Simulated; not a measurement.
**C₅H₁₂O₂: one molecule under many settings**

Aim: run C₅H₁₂O₂ under a spread of inputs, and see what each costs and gives.

Computed with an electronic-structure code, Gaussian basis. Level: the settings change from run to run.

**1. The geometry**

The geometry comes from an earlier relaxation with PBE0-D4 in a triple-zeta def2 set; it is a stationary point, not always the lowest conformer.

SMILES `OCCCCCO`, 19 atoms, charge 0, spin multiplicity 1.

Atoms are counted from 1 here; the program's logs count them from 0.

Bond lengths: O1–C2 1.413 Å, O1–H8 0.961 Å, C2–C3 1.517 Å, C2–H9 1.094 Å, C2–H10 1.099 Å, C3–C4 1.523 Å, C3–H11 1.094 Å, C3–H12 1.099 Å, C4–C5 1.521 Å, C4–H13 1.095 Å, C4–H14 1.096 Å, C5–C6 1.517 Å, C5–H15 1.097 Å, C5–H16 1.097 Å, C6–O7 1.414 Å, C6–H17 1.099 Å, C6–H18 1.094 Å, O7–H19 0.961 Å. Angles: C2–O1–H8 108.2°, O1–C2–C3 112.8°, O1–C2–H9 105.7°, O1–C2–H10 110.5°, C3–C2–H9 109.7°, C3–C2–H10 110.8°, H9–C2–H10 107.1°, C2–C3–C4 114.0°, C2–C3–H11 107.7°, C2–C3–H12 109.1°, C4–C3–H11 109.7°, C4–C3–H12 109.6°, H11–C3–H12 106.5°, C3–C4–C5 114.5°, C3–C4–H13 109.7°, C3–C4–H14 108.9°, C5–C4–H13 109.2°, C5–C4–H14 108.4° and more.

**2. revPBE0/aug-cc-pVDZ**

Set apart from the defaults: charge +1, multiplicity 2, the search for lower states set to full.

Contents of in.yaml:

```yaml
crystal:
  periodic: [false, false, false]
  atoms:
    - {symbol: O, position_ang: [0.292697, 1.845405, -2.911909]}
    - {symbol: C, position_ang: [0.438458, 1.293190, -1.619755]}
    - {symbol: C, position_ang: [-0.065296, -0.135088, -1.529834]}
    - {symbol: C, position_ang: [0.199797, -0.801380, -0.186348]}
    - {symbol: C, position_ang: [-0.591601, -0.218724, 0.975109]}
    - {symbol: C, position_ang: [-0.314975, -0.917320, 2.293072]}
    - {symbol: O, position_ang: [1.033332, -0.815367, 2.705189]}
    - {symbol: H, position_ang: [-0.639737, 1.827954, -3.142059]}
    - {symbol: H, position_ang: [1.510884, 1.319883, -1.405894]}
    - {symbol: H, position_ang: [-0.055764, 1.928396, -0.871961]}
    - {symbol: H, position_ang: [0.416774, -0.708822, -2.327376]}
    - {symbol: H, position_ang: [-1.143428, -0.150639, -1.741705]}
    - {symbol: H, position_ang: [1.268500, -0.750637, 0.045838]}
    - {symbol: H, position_ang: [-0.038341, -1.867807, -0.266309]}
    - {symbol: H, position_ang: [-1.666221, -0.288923, 0.764866]}
    - {symbol: H, position_ang: [-0.375676, 0.850505, 1.092907]}
    - {symbol: H, position_ang: [-0.990158, -0.533293, 3.070021]}
    - {symbol: H, position_ang: [-0.509849, -1.989293, 2.195630]}
    - {symbol: H, position_ang: [1.230590, 0.111989, 2.860528]}
basis:
  gaussian: {orbitals: aug-cc-pVDZ}
total_charge: 1
magnetization: {spin_polarized: true, initial_magnetization: 1}
hamiltonian: {xc: {name: revPBE0}}
scf: {lower_state_search: full}
output: {forces: true}
```

Launch:

```console
dft run in.yaml --threads 2 --pin off --events-out ev --progress --plain --max-ram 31744MiB --backend cpu
```

Output, cut to the lines that bear on the results:

```text
Functional definition: revPBE0
  name "revPBE0"
  cite "Zhang & Yang, Phys. Rev. Lett. 80, 890 (1998) doi:10.1103/PhysRevLett.80.890"
  cite "Adamo & Barone, J. Chem. Phys. 110, 6158 (1999) doi:10.1063/1.478522"
  cite "Perdew, Burke & Ernzerhof, Phys. Rev. Lett. 77, 3865 (1996) doi:10.1103/PhysRevLett.77.3865"
[...]
2306 factors; their error is unknown
[...]
mean field -9462.40147207 eV, -347.7368402526 hartree, gradient 2.5e-5 eV, S^2 0.755047; 7 other end points of the search recorded, 0 dependent functions left out
[...]
reference -9462.40154599 eV, -347.7368429689 hartree; 29, 28 occupied and 240, 241 virtual orbitals, 2306 factors
Total energy: -9462.40154599 eV, -347.7368429689 hartree
Atom 0 at     0.292697     1.845405    -2.911909 Å, force     0.349440    -0.551192     0.823503 eV/Å
Atom 1 at     0.438458     1.293190    -1.619755 Å, force     1.140873     0.876878    -0.131879 eV/Å
Atom 2 at    -0.065296    -0.135088    -1.529834 Å, force    -1.069167    -0.940482    -0.656891 eV/Å
Atom 3 at     0.199797    -0.801380    -0.186348 Å, force     0.357471     0.364104     0.715659 eV/Å
Atom 4 at    -0.591601    -0.218724     0.975109 Å, force    -0.220297     0.875767    -1.139894 eV/Å
Atom 5 at    -0.314975    -0.917320     2.293072 Å, force     0.671561    -1.164962     0.643524 eV/Å
Atom 6 at     1.033332    -0.815367     2.705189 Å, force    -0.681051    -0.231264    -0.279711 eV/Å
Atom 7 at    -0.639737     1.827954    -3.142059 Å, force    -0.566488     0.127634    -0.301021 eV/Å
Atom 8 at     1.510884     1.319883    -1.405894 Å, force     0.140350     0.106033    -0.072616 eV/Å
Atom 9 at    -0.055764     1.928396    -0.871961 Å, force    -0.430358     0.187328     0.092131 eV/Å
Atom 10 at     0.416774    -0.708822    -2.327376 Å, force     0.070660    -0.134986    -0.078987 eV/Å
Atom 11 at    -1.143428    -0.150639    -1.741705 Å, force    -0.115700     0.041543    -0.054444 eV/Å
Atom 12 at     1.268500    -0.750637     0.045838 Å, force     0.233602    -0.101419     0.082216 eV/Å
Atom 13 at    -0.038341    -1.867807    -0.266309 Å, force     0.006492    -0.242232    -0.355972 eV/Å
Atom 14 at    -1.666221    -0.288923     0.764866 Å, force    -0.126186    -0.075641     0.132753 eV/Å
Atom 15 at    -0.375676     0.850505     1.092907 Å, force     0.043480     0.165091     0.185583 eV/Å
Atom 16 at    -0.990158    -0.533293     3.070021 Å, force    -0.086841     0.381999     0.129324 eV/Å
Atom 17 at    -0.509849    -1.989293     2.195630 Å, force     0.046364    -0.133720     0.020143 eV/Å
Atom 18 at     1.230590     0.111989     2.860528 Å, force     0.235794     0.449519     0.246579 eV/Å
Dipole moment:    -0.400870     0.288988     0.096544 e Å
```

Wall time 83 s (2 threads of AMD EPYC 7R13, shared host); peak memory 1.7 GiB.

Largest force 1.568 eV/Å, ⟨S²⟩ 0.755.

**3. BLYP/def2-TZVPP**

This run has coordinates scaled by 1.05, D3(BJ) dispersion.

Contents of in.yaml:

```yaml
crystal:
  periodic: [false, false, false]
  atoms:
    - {symbol: O, position_ang: [0.307331, 1.937675, -3.057504]}
    - {symbol: C, position_ang: [0.460381, 1.357850, -1.700742]}
    - {symbol: C, position_ang: [-0.068561, -0.141842, -1.606325]}
    - {symbol: C, position_ang: [0.209787, -0.841449, -0.195666]}
    - {symbol: C, position_ang: [-0.621181, -0.229660, 1.023865]}
    - {symbol: C, position_ang: [-0.330724, -0.963186, 2.407725]}
    - {symbol: O, position_ang: [1.084999, -0.856135, 2.840448]}
    - {symbol: H, position_ang: [-0.671724, 1.919352, -3.299162]}
    - {symbol: H, position_ang: [1.586428, 1.385877, -1.476189]}
    - {symbol: H, position_ang: [-0.058552, 2.024816, -0.915559]}
    - {symbol: H, position_ang: [0.437613, -0.744263, -2.443745]}
    - {symbol: H, position_ang: [-1.200599, -0.158171, -1.828791]}
    - {symbol: H, position_ang: [1.331925, -0.788169, 0.048130]}
    - {symbol: H, position_ang: [-0.040259, -1.961197, -0.279625]}
    - {symbol: H, position_ang: [-1.749532, -0.303369, 0.803109]}
    - {symbol: H, position_ang: [-0.394460, 0.893030, 1.147552]}
    - {symbol: H, position_ang: [-1.039666, -0.559958, 3.223522]}
    - {symbol: H, position_ang: [-0.535341, -2.088757, 2.305412]}
    - {symbol: H, position_ang: [1.292120, 0.117589, 3.003554]}
basis:
  gaussian: {orbitals: def2-TZVPP}
hamiltonian: {xc: {name: BLYP}, dispersion: d3bj}
```

Launch:

```console
dft run in.yaml --threads 2 --pin off --events-out ev --progress --plain --max-ram 31744MiB --backend cuda --devices 0, --max-vram 18GiB
```

Output:

```text
Functional definition: BLYP
  name "BLYP"
  cite "Becke, Phys. Rev. A 38, 3098 (1988) doi:10.1103/PhysRevA.38.3098"
  cite "Lee, Yang & Parr, Phys. Rev. B 37, 785 (1988) doi:10.1103/PhysRevB.37.785"
  parameter beta = 0.0042
  parameter a = 0.04918
  parameter b = 0.132
  parameter c = 0.2533
  parameter d = 0.349
  exchange = b88_x(beta = beta)
  correlation = lyp_c(a = a, b = b, c = c, d = d)
1910 factors; their error is unknown
mean field evaluation 1: about -9452.5664 eV, gradient 9.9e1 eV
mean field evaluation 2: about -9395.3786 eV, gradient 1.9e2 eV
mean field evaluation 4: about -9473.3761 eV, gradient 2.0e1 eV
mean field evaluation 8: about -9474.0923 eV, gradient 3.7e-1 eV
mean field evaluation 16: about -9474.0294 eV, gradient 2.6e-4 eV
mean field -9474.02937343 eV, -348.1641577458 hartree, gradient 1.9e-5 eV, S^2 0.000000; 0 other end points of the search recorded, 0 dependent functions left out
reference -9474.02984521 eV, -348.1641750833 hartree; 29, 29 occupied and 356, 356 virtual orbitals, 1910 factors
Total energy: -9474.78773623 eV, -348.1920270646 hartree
```

Wall time 1.8 s (1 × H100 (card shared with other runs) with 2 threads of AMD EPYC 7R13, shared host).

**4. r2SCAN50/cc-pVDZ**

Set apart from the defaults: unrestricted orbitals, atoms shaken by 0.03 Å, D3(BJ) dispersion.

Contents of in.yaml:

```yaml
crystal:
  periodic: [false, false, false]
  atoms:
    - {symbol: O, position_ang: [0.299498, 1.886073, -2.924779]}
    - {symbol: C, position_ang: [0.486288, 1.302045, -1.659953]}
    - {symbol: C, position_ang: [-0.083542, -0.167123, -1.548504]}
    - {symbol: C, position_ang: [0.182104, -0.835679, -0.213391]}
    - {symbol: C, position_ang: [-0.553555, -0.211610, 1.005687]}
    - {symbol: C, position_ang: [-0.293959, -0.946791, 2.280963]}
    - {symbol: O, position_ang: [1.016569, -0.830474, 2.748450]}
    - {symbol: H, position_ang: [-0.647801, 1.843856, -3.107980]}
    - {symbol: H, position_ang: [1.482730, 1.314486, -1.408338]}
    - {symbol: H, position_ang: [-0.026008, 1.970472, -0.865213]}
    - {symbol: H, position_ang: [0.466822, -0.716517, -2.354674]}
    - {symbol: H, position_ang: [-1.191959, -0.100725, -1.714433]}
    - {symbol: H, position_ang: [1.325223, -0.804681, 0.165484]}
    - {symbol: H, position_ang: [-0.015871, -1.897463, -0.228778]}
    - {symbol: H, position_ang: [-1.661362, -0.275070, 0.769023]}
    - {symbol: H, position_ang: [-0.409045, 0.853500, 1.089080]}
    - {symbol: H, position_ang: [-0.984263, -0.518499, 3.011553]}
    - {symbol: H, position_ang: [-0.496196, -2.037937, 2.175438]}
    - {symbol: H, position_ang: [1.268262, 0.118777, 2.860581]}
basis:
  gaussian: {orbitals: cc-pVDZ}
magnetization: {spin_polarized: true, initial_magnetization: 0}
hamiltonian: {xc: {name: r2SCAN50}, dispersion: d3bj}
output: {forces: true}
```

Launch:

```console
dft run in.yaml --threads 2 --pin off --events-out ev --progress --plain --max-ram 31744MiB --backend cpu
```

Output, cut to the lines that bear on the results:

```text
Warning: the engine holds no damping parameters fitted to this dispersion correction and functional, so the run takes those fitted to r2scan50 beside the three-body term, which d3bj leaves out (hamiltonian.dispersion, under Limitations)
Functional definition: r2SCAN50
  name "r2SCAN50"
  cite "Bursch, Neugebauer, Ehlert & Grimme, J. Chem. Phys. 156, 134105 (2022) doi:10.1063/5.0086040"
  cite "Furness, Kaplan, Ning, Perdew & Sun, J. Phys. Chem. Lett. 11, 8208 (2020) doi:10.1021/acs.jpclett.0c02405"
  cite "Furness, Kaplan, Ning, Perdew & Sun, J. Phys. Chem. Lett. 11, 9248 (2020) doi:10.1021/acs.jpclett.0c03077"
  parent r2scan
[...]
1429 factors; integrals over basis functions are off by at most 1.4e-3 eV
[...]
mean field -9467.35470927 eV, -347.9188683622 hartree, gradient 6.0e-5 eV, S^2 0.000000; 0 other end points of the search recorded, 0 dependent functions left out
[...]
reference -9467.35471680 eV, -347.9188686390 hartree; 29, 29 occupied and 129, 129 virtual orbitals, 1429 factors
[...]
Atom 8 at     1.482730     1.314486    -1.408338 Å, force     2.712149    -0.033109     0.232815 eV/Å
Atom 9 at    -0.026008     1.970472    -0.865213 Å, force     0.668106    -1.036193    -1.023662 eV/Å
Atom 10 at     0.466822    -0.716517    -2.354674 Å, force    -0.977367     0.206701     0.451404 eV/Å
Atom 11 at    -1.191959    -0.100725    -1.714433 Å, force     0.929613    -0.385872    -0.189884 eV/Å
Atom 12 at     1.325223    -0.804681     0.165484 Å, force    -2.299276     0.057916    -1.490358 eV/Å
Atom 13 at    -0.015871    -1.897463    -0.228778 Å, force    -0.379417    -0.384705    -0.195724 eV/Å
Atom 14 at    -1.661362    -0.275070     0.769023 Å, force     0.940861    -0.074352     0.439571 eV/Å
Atom 15 at    -0.409045     0.853500     1.089080 Å, force     0.565768     0.497650     0.195645 eV/Å
Atom 16 at    -0.984263    -0.518499     3.011553 Å, force    -0.217673    -0.326859     0.325053 eV/Å
Atom 17 at    -0.496196    -2.037937     2.175438 Å, force     0.125051     0.812567     0.062762 eV/Å
Atom 18 at     1.268262     0.118777     2.860581 Å, force    -0.742507    -1.668981    -0.291185 eV/Å
Dipole moment:    -0.406040     0.118986     0.131131 e Å
```

It took 10 s on 2 threads of AMD EPYC 7R13, shared host.

Largest force 4.453 eV/Å, dipole 2.13 D, ⟨S²⟩ 0.000.

**5. HSE06/def2-SVPD**

Set apart from the defaults: atoms shaken by 0.03 Å, D4 dispersion, relativity set to none.

Contents of in.yaml:

```yaml
crystal:
  periodic: [false, false, false]
  atoms:
    - {symbol: O, position_ang: [0.314471, 1.835428, -2.840788]}
    - {symbol: C, position_ang: [0.454898, 1.365102, -1.636584]}
    - {symbol: C, position_ang: [-0.079331, -0.097522, -1.502050]}
    - {symbol: C, position_ang: [0.242591, -0.774974, -0.224173]}
    - {symbol: C, position_ang: [-0.570509, -0.202745, 0.967099]}
    - {symbol: C, position_ang: [-0.325581, -0.929957, 2.320573]}
    - {symbol: O, position_ang: [1.028469, -0.894503, 2.693933]}
    - {symbol: H, position_ang: [-0.621567, 1.837534, -3.157418]}
    - {symbol: H, position_ang: [1.529294, 1.320651, -1.431081]}
    - {symbol: H, position_ang: [-0.044944, 1.956808, -0.890123]}
    - {symbol: H, position_ang: [0.393360, -0.696715, -2.338992]}
    - {symbol: H, position_ang: [-1.115273, -0.131089, -1.808970]}
    - {symbol: H, position_ang: [1.292019, -0.740388, 0.053105]}
    - {symbol: H, position_ang: [-0.012833, -1.885021, -0.247347]}
    - {symbol: H, position_ang: [-1.681077, -0.325975, 0.765162]}
    - {symbol: H, position_ang: [-0.337919, 0.883251, 1.095885]}
    - {symbol: H, position_ang: [-0.961535, -0.510160, 3.110940]}
    - {symbol: H, position_ang: [-0.518117, -1.998289, 2.188731]}
    - {symbol: H, position_ang: [1.211950, 0.129484, 2.867609]}
basis:
  gaussian: {orbitals: def2-SVPD}
hamiltonian: {xc: {name: HSE06}, dispersion: d4, pseudopotentials: {relativity: none}}
output: {forces: true}
```

The command is unchanged.

Output, cut to the lines that bear on the results:

```text
Functional definition: HSE06
  name "HSE06"
  cite "Heyd, Scuseria & Ernzerhof, J. Chem. Phys. 118, 8207 (2003) doi:10.1063/1.1564060"
  cite "Krukau, Vydrov, Izmaylov & Scuseria, J. Chem. Phys. 125, 224106 (2006) doi:10.1063/1.2404663"
  cite "Heyd & Scuseria, J. Chem. Phys. 120, 7274 (2004) doi:10.1063/1.1668634"
  cite "Ernzerhof & Perdew, J. Chem. Phys. 109, 3313 (1998) doi:10.1063/1.476928"
  cite "Perdew, Burke & Ernzerhof, Phys. Rev. Lett. 77, 3865 (1996) doi:10.1103/PhysRevLett.77.3865"
  parent pbe
[...]
  # The whole range is PBE's own exchange, as in plane waves. The composition of these papers is wPBEh.
[...]
1983 factors; their error is unknown
264 factors; integrals over basis functions are off by at most 2.6e-7 eV
[...]
Atom 9 at    -0.044944     1.956808    -0.890123 Å, force    -0.251707     0.765082     0.925673 eV/Å
Atom 10 at     0.393360    -0.696715    -2.338992 Å, force    -0.062848     0.606807     0.559759 eV/Å
Atom 11 at    -1.115273    -0.131089    -1.808970 Å, force    -0.993305     0.084288     0.383372 eV/Å
Atom 12 at     1.292019    -0.740388     0.053105 Å, force     0.549669     0.166046    -0.182724 eV/Å
Atom 13 at    -0.012833    -1.885021    -0.247347 Å, force     0.273748     1.002789    -0.252800 eV/Å
Atom 14 at    -1.681077    -0.325975     0.765162 Å, force     0.926369     0.404460     0.002321 eV/Å
Atom 15 at    -0.337919     0.883251     1.095885 Å, force    -0.296661    -0.420327    -0.021303 eV/Å
Atom 16 at    -0.961535    -0.510160     3.110940 Å, force    -0.242527    -0.070121     0.055059 eV/Å
Atom 17 at    -0.518117    -1.998289     2.188731 Å, force    -0.443425    -0.191566     0.062969 eV/Å
Atom 18 at     1.211950     0.129484     2.867609 Å, force    -0.200629    -3.490276    -0.498944 eV/Å
Dipole moment:    -0.457022     0.172145     0.054165 e Å
```

Run time: 10 s. Hardware: 2 threads of AMD EPYC 7R13, shared host.

Largest force 5.692 eV/Å, dipole 2.36 D.

(Part 1 of 2 ends here.)
